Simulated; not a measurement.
**Te₂Mo with one H guest: a line through an energy map**

One line of a two-coordinate grid on Te₂Mo with one H guest (10 atoms in the cell): place of H10 along a1 is varied, at place of H10 along a2 = 0.083.

Computed with an electronic-structure code (DFT PBE+D3(BJ), scalar-relativistic, plane waves, PAW, unless a step's input says otherwise).

28 further runs of the same task are left out: 28 set aside as unsound or not needed.

## (1) The structure to begin with

It takes space group P-6m2 (No. 187, hexagonal). Conventional cell: a = 3.496 Å, b = 3.496 Å, c = 21.311 Å, α = 90.00°, β = 90.00°, γ = 120.00°. Around Te (site symmetry 3m) lie 3 Mo at 2.72 Å. Mo (site symmetry 3m) is surrounded by 6 Te at 2.72 Å. Around Mo (site symmetry -6m2) lie 6 Te at 2.72 Å.

Coordinates:

```cif
data_structure
_symmetry_space_group_name_H-M 'P 1'
_symmetry_Int_Tables_number 1
_cell_length_a 3.4959
_cell_length_b 3.4959
_cell_length_c 21.3114
_cell_angle_alpha 90.000
_cell_angle_beta 90.000
_cell_angle_gamma 120.000
_cell_volume 225.56
loop_
_atom_site_label
_atom_site_type_symbol
_atom_site_fract_x
_atom_site_fract_y
_atom_site_fract_z
_atom_site_occupancy
Te1 Te 0.00000 0.00000 0.91473 1
Te2 Te 0.33333 0.66667 0.59342 1
Te3 Te 0.33333 0.66667 0.23597 1
Te4 Te 0.33333 0.66667 0.76403 1
Te5 Te 0.33333 0.66667 0.40658 1
Te6 Te 0.00000 0.00000 0.08527 1
Mo1 Mo 0.00000 0.00000 0.67869 1
Mo2 Mo 0.00000 0.00000 0.32131 1
Mo3 Mo 0.33333 0.66667 0.00000 1
```

It goes back to an entry of the Materials Project, which need not be the stable form.

This cell was relaxed beforehand with the same method: volume 25.06 Å³/atom, gap on the mesh 0.73 eV.

## (2) What is varied

Atoms count from 1 in the order of the input.

A guest moved over a lattice plane through the rigid host; the plane is (1 0 1) of the conventional cell, half-way across the widest gap between atomic layers, origin above Mo9.

- place of H10 along a1: 12 values from 0.000 to 0.917, periodic
- place of H10 along a2: 12 values from 0.000 to 0.917, periodic

Nothing else is relaxed (host rigid, guest held in the plane). Points are written as (first, second).

The two vectors of the plane (Å): (-1.748, -3.028, 21.311); (1.748, -3.028, 0.000).

## (3) The run at (1/12, 1/12) of the map's two axes

File input.yaml:

```yaml
crystal:
  lattice:
    - [3.4959407812, 0.0, 0.0]
    - [-1.7479703906, 3.0275735266, 0.0]
    - [0.0, 0.0, 21.3113513408]
  atoms:
    - { symbol: Te, position: [0.0, 0.0, 0.9147264527] }
    - { symbol: Te, position: [0.3333333333, 0.6666666667, 0.5934158068] }
    - { symbol: Te, position: [0.3333333333, 0.6666666667, 0.2359734255] }
    - { symbol: Te, position: [0.3333333333, 0.6666666667, 0.7640265745] }
    - { symbol: Te, position: [0.3333333333, 0.6666666667, 0.4065841932] }
    - { symbol: Te, position: [0.0, 0.0, 0.0852735473] }
    - { symbol: Mo, position: [0.0, 0.0, 0.6786881624] }
    - { symbol: Mo, position: [0.0, 0.0, 0.3213118376] }
    - { symbol: Mo, position: [0.3333333333, 0.6666666667, 0.0] }
    - { symbol: H, position: [0.3655994743, 0.5577997371, 0.0856663792] }
basis:
  ecutwfc: 420
kpoints:
  mp_grid: { grid: [9, 9, 1] }
hamiltonian:
  xc: pbe
  pseudopotentials: { kind: paw, paw: { folder: soft_1 } }
  dispersion: d3bj
scf:
  occupations: { method: gaussian, width: 0.05 }
output:
  forces: true
  stress: true
  eigenvalues: true
  write_density: true
  write_potential: true
  elf: true
  volumetric_format: npy
```

The run is started by

```bash
dft run input.yaml --threads 4 --pin off --max-ram 8192MiB --backend cpu --events-out ev --progress --plain --runs-dir out
```

Standard output, shortened:

```text
Warning: RAYON_NUM_THREADS=4 ignored (pool sized by the plan → 4); use --threads N
[...]
Pseudopotentials: kind: paw
Pseudopotential: Te, paw, valence charge 16, recommended cutoff 420 eV (normal), <dir>
Pseudopotential: Mo, paw, valence charge 14, recommended cutoff 420 eV (normal), <dir>
Pseudopotential: H, paw, valence charge 1, recommended cutoff 420 eV (normal), <dir>
Functional definition: PBE
[...]
Crystal: 10 atoms, lattice volume = 225.564 Å³
Basis set: ecut = 420 eV, 4385 PW (Γ), exchange–correlation on 48×48×288 points (8 copies of the dense FFT grid, shifted against one another)
Bands: 84, of which v1, the nominal top of the filled ones, is band 70 counted from 1 (69 counted from 0)
Symmetry: 1 space group operations
[...]
Entropy (-TS):   -0.007943 eV (-0.794 meV/atom)
Fermi energy:    13.274812 eV
[...]
--- Forces (eV/Å), atoms counted from 1 ---
  atom   1  Te    -0.03722819    -0.00442438    -0.51735369
  atom   2  Te    -0.00121072     0.00145438    -0.01619670
  atom   3  Te     0.00666566    -0.00326132    -0.02934607
  atom   4  Te    -0.00005002    -0.00098163     0.02038977
  atom   5  Te     0.00124993     0.00045326     0.03215192
  atom   6  Te     0.24484143    -1.56866196     1.12330727
  atom   7  Mo     0.00213812    -0.00132954    -0.00149612
  atom   8  Mo     0.00300936    -0.00557935    -0.05053592
[...]
--- Stress (GPa, compression-positive) ---
        2.663334       1.198085       0.261229
        1.198085       5.427724      -0.384790
        0.261229      -0.384790       0.964544
  P = ⅓ Tr σ = 3.0185 GPa (30.185 kbar)
--- Band table (eV; the first three rows and the last of 41) ---
[...]
```

Wall time 39 s (4 threads of Arm Neoverse V1, shared host); peak memory 0.98 GiB.

Density in a lattice plane of the grid's cell (edges 3.50 and 21.31 Å, at 0.333 of the third edge), which holds Te and Mo and H.

Values in e/Å³, 12 rows by 6 columns:
```
 0.39  0.53  0.38  0.19  0.13  0.19
 0.07  0.05  0.07  0.12  0.17  0.12
 0.38  0.17  0.38  2.76 12.71  2.75
 0.31  0.49  0.31  0.22  0.21  0.22
 0.34  0.13  0.35  3.30 15.09  3.28
 0.02  0.01  0.02  0.05  0.06  0.05
 0.34  0.13  0.35  3.30 15.09  3.28
 0.31  0.49  0.31  0.22  0.21  0.22
 0.38  0.17  0.38  2.76 12.71  2.75
 0.07  0.05  0.07  0.13  0.17  0.13
 0.39  0.53  0.54  1.53  0.53  0.23
 0.34  0.17  0.35  4.06  7.01  4.05
```
Columns run along the first of these edges and rows up along the second, over one cell in 6 and 12 even steps from the bottom left corner. Atoms in the plane (fractional): Te at (0.67, 0.59), Te at (0.67, 0.24), Te at (0.67, 0.76), Te at (0.67, 0.41), Mo at (0.67, 0.00), H at (0.56, 0.09).

ELF in the same plane.

Values, 12 rows by 6 columns:
```
0.55 0.48 0.54 0.38 0.18 0.38
0.11 0.07 0.11 0.46 0.66 0.46
0.57 0.26 0.57 0.25 0.04 0.25
0.18 0.24 0.18 0.28 0.28 0.28
0.56 0.20 0.56 0.25 0.04 0.26
0.03 0.01 0.03 0.08 0.11 0.08
0.56 0.20 0.56 0.25 0.04 0.26
0.18 0.24 0.18 0.28 0.28 0.28
0.57 0.26 0.57 0.25 0.04 0.25
0.12 0.07 0.12 0.47 0.66 0.47
0.55 0.43 0.55 0.98 0.81 0.30
0.20 0.32 0.22 0.73 0.29 0.73
```
Columns run along the first of these edges and rows up along the second, over one cell in 6 and 12 even steps from the bottom left corner. Atoms in the plane (fractional): Te at (0.67, 0.59), Te at (0.67, 0.24), Te at (0.67, 0.76), Te at (0.67, 0.41), Mo at (0.67, 0.00), H at (0.56, 0.09).

Both are smooth fields of the valence electrons: close to the nuclei they are not physical.

The highest ELF values outside the cores: 0.99 at H; 0.80 beside Te, off the lines to its neighbours, 1.3 Å from Te; 0.76 on the Te–H line, 1.2 Å from Te.

## (4) Point (2/12, 1/12) of the map's two axes

input.yaml: that of step 3 with these lines changed.

```diff
@@ -15,3 +15,3 @@
     - { symbol: Mo, position: [0.3333333333, 0.6666666667, 0.0] }
-    - { symbol: H, position: [0.3655994743, 0.5577997371, 0.0856663792] }
+    - { symbol: H, position: [0.2822661409, 0.4744664038, 0.1689997125] }
 basis:
@@ -30,5 +30 @@
   eigenvalues: true
-  write_density: true
-  write_potential: true
-  elf: true
-  volumetric_format: npy
```

The run is started by

```bash
dft run input.yaml --threads 4 --pin off --max-ram 8192MiB --backend cpu --events-out ev --progress --plain --runs-dir out
```

Standard output, shortened:

```text
[...]
SCF converged after 15 iterations
Free energy (F): -56769.258508 eV
[...]
E sigma→0 (E₀):  -56769.256062 eV
Entropy (-TS):   -0.004892 eV (-0.489 meV/atom)
Fermi energy:    13.275460 eV
[...]
--- Forces (eV/Å), atoms counted from 1 ---
  atom   1  Te    -0.00669113     0.01141884    -0.06199665
  atom   2  Te    -0.00086158     0.00177398    -0.02570704
  atom   3  Te    -0.34361449     1.47471486     3.39488137
[...]
  atom   5  Te    -0.03285161     0.00792707     0.15342406
  atom   6  Te     0.01748698    -0.11502561    -0.22484902
  atom   7  Mo     0.00005032    -0.00084670     0.00231662
  atom   8  Mo    -0.11690024     0.14080427    -0.08028836
[...]
--- Stress (GPa, compression-positive) ---
        1.466977      -0.223307      -0.677318
       -0.223307       1.012773       2.065327
       -0.677318       2.065327       4.250948
  P = ⅓ Tr σ = 2.2436 GPa (22.436 kbar)
--- Band table (eV; the first three rows and the last of 41) ---
[...]
```

Wall time 32 s (4 threads of Arm Neoverse V1, shared host); peak memory 0.98 GiB.

## (5) Variant: starting moments, occupations.method tetrahedron, spin_polarized true, ecutwfc left out, width left out

File input.yaml:

```yaml
crystal:
  lattice:
    - [3.4959407812, 0.0, 0.0]
    - [-1.7479703906, 3.0275735266, 0.0]
    - [0.0, 0.0, 21.3113513408]
  atoms:
    - { symbol: Te, position: [0.0, 0.0, 0.9147264527], spin: 2.0 }
    - { symbol: Te, position: [0.3333333333, 0.6666666667, 0.5934158068], spin: 2.0 }
    - { symbol: Te, position: [0.3333333333, 0.6666666667, 0.2359734255], spin: 4.0 }
    - { symbol: Te, position: [0.3333333333, 0.6666666667, 0.7640265745], spin: -1.0 }
    - { symbol: Te, position: [0.3333333333, 0.6666666667, 0.4065841932], spin: 4.0 }
    - { symbol: Te, position: [0.0, 0.0, 0.0852735473], spin: 4.0 }
    - { symbol: Mo, position: [0.0, 0.0, 0.6786881624], spin: 0.5 }
    - { symbol: Mo, position: [0.0, 0.0, 0.3213118376], spin: -1.0 }
    - { symbol: Mo, position: [0.3333333333, 0.6666666667, 0.0], spin: 2.0 }
    - { symbol: H, position: [0.2822661409, 0.4744664038, 0.1689997125], spin: -2.0 }
kpoints:
  mp_grid: { grid: [9, 9, 1] }
hamiltonian:
  xc: pbe
  pseudopotentials: { kind: paw, paw: { folder: soft_1 } }
  dispersion: d3bj
scf:
  occupations: { method: tetrahedron }
output:
  forces: true
  eigenvalues: true
  stress: true
magnetization:
  spin_polarized: true
```

The run is started by

```bash
dft run input.yaml --threads 4 --pin off --max-ram 8192MiB --backend cpu --events-out ev --progress --plain --runs-dir out
```

Standard output, shortened:

```text
Warning: output.forces, output.stress, relax.cell or npt_langevin: where a Kohn–Sham band that disperses or a degenerate level is filled in part under the method tetrahedron, the forces or the stress that this run publishes need not agree with its energy (scf.occupations.method in the [...]
Warning: RAYON_NUM_THREADS=4 ignored (pool sized by the plan → 4); use --threads N
band count auto-derived: 98 (N_el = 139.0; filled up to band 70; 97 by the electrons, moments and atoms)
[...]
[... 3 set-up lines as earlier in the session ...]
[...]
WARN: the starting moments were not kept: the SCF closed with an absolute magnetisation of 2.6e-5 μB, where they sum to 22.5 μB in size (10 sites). That is at most 0.1 of that sum. Measured as dr2_m measures the in/out step, that magnetisation stands 1.0e-10 eV from none, at or under the [...]
E sigma→0 (E₀):  -56769.256517 eV
Fermi energy:    13.281997 eV
[...]
--- Forces (eV/Å), atoms counted from 1 ---
  atom   1  Te    -0.00705667     0.01082754    -0.06212970
  atom   2  Te    -0.00101919     0.00209514    -0.02486404
  atom   3  Te    -0.34416704     1.47288197     3.40870133
  atom   4  Te     0.00041128     0.00062413     0.01010709
  atom   5  Te    -0.03571905     0.00939542     0.14649446
  atom   6  Te     0.01716627    -0.11666932    -0.23672875
  atom   7  Mo     0.00021212    -0.00203431     0.00214037
  atom   8  Mo    -0.12620852     0.14835751    -0.07460853
[...]
--- Stress (GPa, compression-positive) ---
        1.458167      -0.219224      -0.710794
       -0.219224       1.018450       2.092394
       -0.710794       2.092394       4.260700
  P = ⅓ Tr σ = 2.2458 GPa (22.458 kbar)
--- Band table (eV; the first three rows and the last of 82) ---
[...]
```

Run time: 1.7 min. Hardware: 4 threads of Arm Neoverse V1, shared host; peak memory 1.6 GiB.

```csv
run,ending,energy change,pressure (GPa),gap (eV),force (eV/Å),cycles,time
step 4,converged,0,2.2,0.00,3.72,15,32 s
variant,converged,0.0 meV/atom (σ→0),2.2,0.00,3.73,25,1.7 min
```

With the changed spin polarisation and smearing the energy stays within 0.5 meV/atom: no moment survives, so both runs end on the same non-magnetic state.

(Continued in part 2 of 2.)
